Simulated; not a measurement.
# NaCuP: one candidate of a structure search

Where does this trial cell of NaCuP go when cell and atoms are let free?

Computed with an electronic-structure code (DFT PBE, scalar-relativistic, plane waves, PAW, unless a step's input says otherwise).

**1. The starting structure**

Symmetry: P6_3/mmc, No. 194, hexagonal system. The conventional cell has a = 4.223 Å, b = 4.223 Å, c = 6.781 Å, α = 90.00°, β = 90.00°, γ = 120.00°. Na (site symmetry -3m) is surrounded by 6 Cu at 2.97 Å and 6 P at 2.97 Å and 2 Na at 3.39 Å. Cu (site symmetry -6m2) has 3 P at 2.44 Å as nearest neighbours. P (site symmetry -6m2) has 3 Cu at 2.44 Å and 6 Na at 2.97 Å as nearest neighbours.

As a file:

```
CELL_PARAMETERS angstrom
4.22315 0.00000 0.00000
-2.11157 3.65735 0.00000
0.00000 0.00000 6.78058
ATOMIC_POSITIONS crystal
Na 0.00000 0.00000 0.50000
Na 0.00000 0.00000 0.00000
Cu 0.66667 0.33333 0.25000
Cu 0.33333 0.66667 0.75000
P 0.66667 0.33333 0.75000
P 0.33333 0.66667 0.25000
```

A structure generator made this guess: species swapped into a database cell of ErCuSn (P6_3/mmc, No. 194), with Na on the Er sites and P on the Sn sites. Its size is a rough estimate.

**2. The guess as it stands, on a coarse mesh**

The input, input.yaml:

```yaml
crystal:
  lattice:
    - [4.22314837, 0.0, 0.0]
    - [-2.11157419, 3.65735377, 0.0]
    - [0.0, 0.0, 6.78058349]
  atoms:
    - { symbol: Na, position: [0.0, 0.0, 0.5] }
    - { symbol: Na, position: [0.0, 0.0, 0.0] }
    - { symbol: Cu, position: [0.66666667, 0.33333333, 0.25] }
    - { symbol: Cu, position: [0.33333333, 0.66666667, 0.75] }
    - { symbol: P, position: [0.66666667, 0.33333333, 0.75] }
    - { symbol: P, position: [0.33333333, 0.66666667, 0.25] }
basis:
  ecutwfc: 420
kpoints:
  mp_grid: { grid: [6, 6, 4] }
hamiltonian:
  xc: pbe
scf:
  occupations: { method: gaussian, width: 0.1 }
  lower_state_search: "off"
output:
  forces: true
  stress: true
  eigenvalues: true
```

Started as:

```
dft run input.yaml --threads 1 --pin off --max-ram 2048MiB --backend cpu --events-out ev --progress --plain --runs-dir out
```

Standard output (excerpt; [...] marks lines left out):

```text
[...]
SCF converged after 8 iterations
Free energy (F): -17735.197738 eV
[...]
E sigma→0 (E₀):  -17735.186427 eV
Entropy (-TS):   -0.022622 eV (-3.770 meV/atom)
Fermi energy:    7.454622 eV
[...]
--- Forces (eV/Å), atoms counted from 1 ---
  atom   1  Na     0.00000000    -0.00000000     0.00000000
  atom   2  Na     0.00000000     0.00000000    -0.00000000
  atom   3  Cu    -0.00000000    -0.00000000     0.00000000
  atom   4  Cu     0.00000000     0.00000000     0.00000000
  atom   5  P      0.00000000    -0.00000000     0.00000000
  atom   6  P      0.00000000     0.00000000     0.00000000
[...]
--- Stress (GPa, compression-positive) ---
       -5.808422      -0.000000       0.000000
        0.000000      -5.808422       0.000000
        0.000000       0.000000       1.511877
  P = ⅓ Tr σ = -3.3683 GPa (-33.683 kbar)
--- Band table (eV; the first three rows and the last of 21) ---
[...]
```

Run time: 5.2 s. Hardware: 1 thread of Arm Neoverse V1, shared host; peak memory 0.38 GiB.

From the probe: pressure -3.4 GPa, largest force 0.00 eV/Å, gap on this mesh none (metal). The relaxation goes to the converged mesh at once.

(Part 1 of 3 ends here.)
